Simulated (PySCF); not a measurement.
**Rn: changing the method**

Starting from one script, swap the method and compare what comes out for Rn.

Program: PySCF 2.14.0. Level of theory: method and basis as typed in the scripts. These are calculated values, not measurements.

7 further runs of the same task are left out: 2 for a known fault of the program, 5 that didn't finish.

## 1. The atom

Rn: 1 atom, charge 0, spin multiplicity 1.

## 2. The run that the others are compared with

Input file input.py:

```python
from pyscf import gto, scf

mol = gto.M(
    atom='Rn 0 0 0',
    basis='crenbl',
    ecp={'Rn': 'crenbl'},
    charge=0,
    spin=0,
    verbose=4,
)
mf = scf.RHF(mol)
mf.kernel()
mf.dip_moment()
print('orbital energies (hartree):', mf.mo_energy[..., max(0, mol.nelec[1]-3):mol.nelec[0]+3].round(4))
```

Command:

```console
$ python input.py
```

The log of the run, cut to the lines that bear on the results:

```text
[lines on the frontier levels of each cycle are left out]
PySCF version 2.14.0

[INPUT] verbose = 4
[INPUT] num. atoms = 1
[INPUT] num. electrons = 18
[INPUT] charge = 0
[INPUT] spin (= nelec alpha-beta = 2S) = 0
[INPUT] symmetry False subgroup None
[INPUT] Mole.unit = angstrom
[INPUT] Symbol           X                Y                Z      unit          X                Y                Z       unit  Magmom
[INPUT]  1 Rn     0.000000000000   0.000000000000   0.000000000000 AA    0.000000000000   0.000000000000   0.000000000000 Bohr   0.0

nuclear repulsion = 0
number of shells = 10
number of NR pGTOs = 32
number of NR cGTOs = 32
basis = crenbl
ecp = {'Rn': 'crenbl'}

******** <class 'pyscf.scf.hf.RHF'> ********
method = RHF
initial guess = minao
damping factor = 0
level_shift factor = 0
DIIS = <class 'pyscf.scf.diis.CDIIS'>
diis_start_cycle = 1
diis_space = 8
diis_damp = 0
SCF conv_tol = 1e-09
SCF conv_tol_grad = None
SCF max_cycles = 50
direct_scf = True
direct_scf_tol = 1e-13
Set gradient conv threshold to 3.16228e-05
Initial guess from minao.
init E= -99.3519408112111
cycle= 1 E= -108.223173414862  delta_E= -8.87  |g|= 1.72  |ddm|= 5.67
cycle= 2 E= -108.637137049478  delta_E= -0.414  |g|= 0.621  |ddm|= 5.09
cycle= 3 E= -108.681753826421  delta_E= -0.0446  |g|= 0.0137  |ddm|= 0.918
cycle= 4 E= -108.681777092023  delta_E= -2.33e-05  |g|= 0.00104  |ddm|= 0.0229
cycle= 5 E= -108.681777263215  delta_E= -1.71e-07  |g|= 0.000119  |ddm|= 0.00143
cycle= 6 E= -108.681777266618  delta_E= -3.4e-09  |g|= 7.79e-06  |ddm|= 0.000479
cycle= 7 E= -108.681777266629  delta_E= -1.08e-11  |g|= 1.93e-07  |ddm|= 1.88e-05
Extra cycle  E= -108.681777266629  delta_E= -1.85e-13  |g|= 3.83e-08  |ddm|= 1.98e-06
converged SCF energy = -108.681777266629
Dipole moment(X, Y, Z, Debye): -0.00000,  0.00000, -0.00000
orbital energies (hartree): [-0.4271 -0.4271 -0.4271  0.2923  0.2923  0.2923]
```

Wall time 1 s (1 thread, shared host).

Base result: E(SCF) = -108.681777 Eh, 7 cycles.

## 3. MP2

Edit 1 changes step after the SCF: none → mp2.

Changes to input.py since step 2:

```diff
@@ -1,2 +1,2 @@
-from pyscf import gto, scf
+from pyscf import gto, scf, mp
 
@@ -12,2 +12,3 @@
 mf.kernel()
+mp.MP2(mf).kernel()
 mf.dip_moment()
```

Command:

```console
$ python input.py
```

The log of the run, cut to the lines that bear on the results:

```text
[lines on the frontier levels of each cycle are left out]
[... 35 set-up lines left out, the same as in an earlier log ...]
init E= -99.3519408112111
cycle= 1 E= -108.223173414862  delta_E= -8.87  |g|= 1.72  |ddm|= 5.67
cycle= 2 E= -108.637137049478  delta_E= -0.414  |g|= 0.621  |ddm|= 5.09
cycle= 3 E= -108.681753826421  delta_E= -0.0446  |g|= 0.0137  |ddm|= 0.918
cycle= 4 E= -108.681777092023  delta_E= -2.33e-05  |g|= 0.00104  |ddm|= 0.0229
cycle= 5 E= -108.681777263215  delta_E= -1.71e-07  |g|= 0.000119  |ddm|= 0.00143
cycle= 6 E= -108.681777266618  delta_E= -3.4e-09  |g|= 7.79e-06  |ddm|= 0.000479
cycle= 7 E= -108.681777266629  delta_E= -1.08e-11  |g|= 1.93e-07  |ddm|= 1.88e-05
Extra cycle  E= -108.681777266629  delta_E= -1.85e-13  |g|= 3.83e-08  |ddm|= 1.98e-06
converged SCF energy = -108.681777266629

******** <class 'pyscf.mp.mp2.RMP2'> ********
nocc = 9, nmo = 32
E(RMP2) = -108.879249604866  E_corr = -0.197472338236805
E(SCS-RMP2) = -108.863226054636  E_corr = -0.18144878800665
E_corr(same-spin) = -0.0640592513971335
E_corr(oppo-spin) = -0.133413086839671
Dipole moment(X, Y, Z, Debye): -0.00000,  0.00000, -0.00000
orbital energies (hartree): [-0.4271 -0.4271 -0.4271  0.2923  0.2923  0.2923]
```

Wall time 1.2 s (1 thread, shared host).

This run: E(SCF) = -108.681777 Eh (no change), 7 cycles, E(MP2) − E(SCF) = -0.19747 Eh.

## 4. Hcth407 (RKS)

Edit 2 changes functional: none (Hartree–Fock) → hcth407; SCF type: RHF → RKS; step after the SCF: none → analyze.

Changes to input.py since step 2:

```diff
@@ -1,2 +1,2 @@
-from pyscf import gto, scf
+from pyscf import gto, dft
 
@@ -10,4 +10,5 @@
 )
-mf = scf.RHF(mol)
+mf = dft.RKS(mol, xc='hcth407')
 mf.kernel()
+mf.mulliken_pop()
 mf.dip_moment()
```

Command:

```console
$ python input.py
```

The log of the run:

```text
[... 19 set-up lines left out, the same as in an earlier log ...]
******** <class 'pyscf.dft.rks.RKS'> ********
method = RKS
[... 12 set-up lines left out, the same as in an earlier log ...]
XC library pyscf.dft.libxc version 7.0.0
    S. Lehtola, C. Steigemann, M. J.T. Oliveira, and M. A.L. Marques.,  SoftwareX 7, 1–5 (2018)
XC functionals = hcth407
    A. D. Boese and N. C. Handy.,  J. Chem. Phys. 114, 5497 (2001)
radial grids:
    Treutler-Ahlrichs [JCP 102, 346 (1995); DOI:10.1063/1.469408] (M4) radial grids
[... 1 set-up line left out, the same as in an earlier log ...]
becke partition: Becke, JCP 88, 2547 (1988); DOI:10.1063/1.454033
pruning grids: <function nwchem_prune>
grids dens level: 3
symmetrized grids: False
atomic radii adjust function: <function treutler_atomic_radii_adjust>
small_rho_cutoff = 0
[... 2 set-up lines left out, the same as in an earlier log ...]
tot grids = 22368
init E= -101.91136026922
  HOMO = -1.02453812004991  LUMO = -0.436687778819007  gap/eV = 15.99622
cycle= 1 E= -109.918158964127  delta_E= -8.01  |g|= 2.69  |ddm|= 4.99
  HOMO = -0.0684612746864166  LUMO = 0.230940866121894  gap/eV = 8.14715
cycle= 2 E= -110.378178092806  delta_E= -0.46  |g|= 1.81  |ddm|= 12.4
  HOMO = -0.309653595331519  LUMO = 0.0958599092895115  gap/eV = 11.03458
cycle= 3 E= -110.981314481195  delta_E= -0.603  |g|= 0.121  |ddm|= 5.79
  HOMO = -0.266733488106157  LUMO = 0.122784726924781  gap/eV = 10.59933
cycle= 4 E= -110.985553029277  delta_E= -0.00424  |g|= 0.0196  |ddm|= 0.657
  HOMO = -0.273228884727053  LUMO = 0.119246712498358  gap/eV = 10.67980
cycle= 5 E= -110.985697241173  delta_E= -0.000144  |g|= 0.000447  |ddm|= 0.0866
  HOMO = -0.273070031992747  LUMO = 0.119360059817788  gap/eV = 10.67857
cycle= 6 E= -110.985697306451  delta_E= -6.53e-08  |g|= 1.91e-06  |ddm|= 0.00218
  HOMO = -0.273070928319409  LUMO = 0.119359318607274  gap/eV = 10.67857
cycle= 7 E= -110.985697306452  delta_E= -1.19e-12  |g|= 2.38e-08  |ddm|= 1.03e-05
  HOMO = -0.273070921874119  LUMO = 0.119359327292374  gap/eV = 10.67857
Extra cycle  E= -110.985697306452  delta_E= -1.14e-13  |g|= 1.27e-08  |ddm|= 1.72e-07
converged SCF energy = -110.985697306452
 ** Mulliken pop  **
pop of  0 Rn 6s          -1.52492
pop of  0 Rn 7s           2.82208
pop of  0 Rn 8s           0.70284
pop of  0 Rn 6px         -0.13799
pop of  0 Rn 6py         -0.13799
pop of  0 Rn 6pz         -0.13799
pop of  0 Rn 7px          1.08987
pop of  0 Rn 7py          1.08987
pop of  0 Rn 7pz          1.08987
pop of  0 Rn 8px          1.04812
pop of  0 Rn 8py          1.04812
pop of  0 Rn 8pz          1.04812
pop of  0 Rn 5dxy         1.03020
pop of  0 Rn 5dyz         1.03020
pop of  0 Rn 5dz^2        1.03020
pop of  0 Rn 5dxz         1.03020
pop of  0 Rn 5dx2-y2      1.03020
pop of  0 Rn 6dxy         0.85703
pop of  0 Rn 6dyz         0.85703
pop of  0 Rn 6dz^2        0.85703
pop of  0 Rn 6dxz         0.85703
pop of  0 Rn 6dx2-y2      0.85703
pop of  0 Rn 7dxy         0.11160
pop of  0 Rn 7dyz         0.11160
pop of  0 Rn 7dz^2        0.11160
pop of  0 Rn 7dxz         0.11160
pop of  0 Rn 7dx2-y2      0.11160
pop of  0 Rn 8dxy         0.00117
pop of  0 Rn 8dyz         0.00117
pop of  0 Rn 8dz^2        0.00117
pop of  0 Rn 8dxz         0.00117
pop of  0 Rn 8dx2-y2      0.00117
 ** Mulliken atomic charges  **
charge of    0Rn =     -0.00000
Dipole moment(X, Y, Z, Debye):  0.00000, -0.00000,  0.00000
orbital energies (hartree): [-0.2731 -0.2731 -0.2731  0.1194  0.1194  0.1194]
```

It took 2.4 s on 1 thread, shared host.

This run: E(SCF) = -110.985697 Eh, 7 cycles.

## 5. UHF

Edit 3 changes SCF type: RHF → UHF.

Input file input.py:

```python
from pyscf import gto, scf

mol = gto.M(
    atom='Rn 0 0 0',
    basis='crenbl',
    ecp={'Rn': 'crenbl'},
    charge=0,
    spin=0,
    verbose=4,
)
mf = scf.UHF(mol)
mf.kernel()
mf.dip_moment()
print('orbital energies (hartree):', [e[max(0, n-3):n+3].round(4) for e, n in zip(mf.mo_energy, mol.nelec)])
```

Command:

```console
$ python input.py
```

The log of the run:

```text
[... 19 set-up lines left out, the same as in an earlier log ...]
******** <class 'pyscf.scf.uhf.UHF'> ********
method = UHF
[... 12 set-up lines left out, the same as in an earlier log ...]
number electrons alpha = 9  beta = 9
[... 1 set-up line left out, the same as in an earlier log ...]
init E= -99.3519408112111
[... the frontier-level lines of each cycle are left out ...]
cycle= 1 E= -108.223173414862  delta_E= -8.87  |g|= 1.22  |ddm|= 4.01
cycle= 2 E= -108.637137049478  delta_E= -0.414  |g|= 0.439  |ddm|=  3.6
cycle= 3 E= -108.681753826421  delta_E= -0.0446  |g|= 0.00967  |ddm|= 0.649
cycle= 4 E= -108.681777092023  delta_E= -2.33e-05  |g|= 0.000738  |ddm|= 0.0162
cycle= 5 E= -108.681777263215  delta_E= -1.71e-07  |g|= 8.43e-05  |ddm|= 0.00101
cycle= 6 E= -108.681777266618  delta_E= -3.4e-09  |g|= 5.51e-06  |ddm|= 0.000339
cycle= 7 E= -108.681777266629  delta_E= -1.09e-11  |g|= 1.36e-07  |ddm|= 1.33e-05
Extra cycle  E= -108.681777266629  delta_E= -2.27e-13  |g|= 2.71e-08  |ddm|= 1.4e-06
converged SCF energy = -108.681777266629  <S^2> = -7.1054274e-15  2S+1 = 1
Dipole moment(X, Y, Z, Debye):  0.00000,  0.00000,  0.00000
orbital energies (hartree): [array([-0.4271, -0.4271, -0.4271,  0.2923,  0.2923,  0.2923]), array([-0.4271, -0.4271, -0.4271,  0.2923,  0.2923,  0.2923])]
```

It took 1.4 s on 1 thread, shared host.

Outcome: E(SCF) = -108.681777 Eh (no change), 7 cycles.

## 6. All runs together

| run | E(SCF) (hartree) | from base (eV) | cycles | gap (eV) | after the SCF |
| --- | --- | --- | --- | --- | --- |
| base | -108.681777 | 0 | 7 | 19.58 | n/a |
| MP2 | -108.681777 | 0.0000 | 7 | 19.58 | MP2 correlation -5.373 eV |
| hcth407 (RKS) | -110.985697 | not comparable | 7 | 10.68 | n/a |
| UHF | -108.681777 | 0.0000 | 7 | 19.58 | n/a |

Wall time on 1 thread, shared host, start-up included: base 1 s; MP2 1.2 s; hcth407 (RKS) 2.4 s; UHF 1.4 s.

What this shows: No change of the SCF energy comes from UHF. Total energies of different functionals can't be compared with each other; differences within one functional can.
